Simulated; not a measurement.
CdHgSe2: equation of state with PBEsol

The system is CdHgSe2.

```
Hg Cd Se
1.0
     4.36423    0.00000    0.00000
     0.00000    4.36423    0.00000
     0.00000    0.00000    6.15924
Hg Cd Se
1 1 2
Cartesian
  0.0000 0.0000 0.0000
  2.1821 2.1821 3.0796
  2.1821 0.0000 4.6009
  0.0000 2.1821 1.5583
```

The cell comes from a database or a generator and needn't be the stable form of this composition.

| Item | Value |
| --- | --- |
| Program | unnamed code |
| Task | equation of state |
| Functional | PBEsol |
| Potentials or basis | all-electron LAPW, scalar-relativistic |
| Basis error allowed | 0.001 eV/atom |
| k mesh | 6 × 6 × 5 |
| Occupations | fermi-dirac, width 0.05 eV |
| Spin | no spin polarisation |

```json
{
  "Equilibrium volume": "28.49 Å³/atom",
  "Bulk modulus at fixed shape and positions": "52 GPa",
  "Pressure derivative of the bulk modulus": "4.9"
}
```

Energy against volume, from the lowest point:
```
volume (Å³/atom)  energy (meV/atom)
          27.568               4.84
          28.155               0.33
          28.741               0.00
          29.328               3.38
          29.915              10.04
          30.501              19.60
          31.088              31.74
```

All runs of the series together: 6.8 min on 2 threads of Arm Neoverse V2 (shared host).

Caveat: the cell was scaled at fixed shape and fractional positions, which overstates the stiffness of a crystal with free parameters, most of all of layers and chains. Spin-orbit coupling is left out, which matters for the levels of Hg.
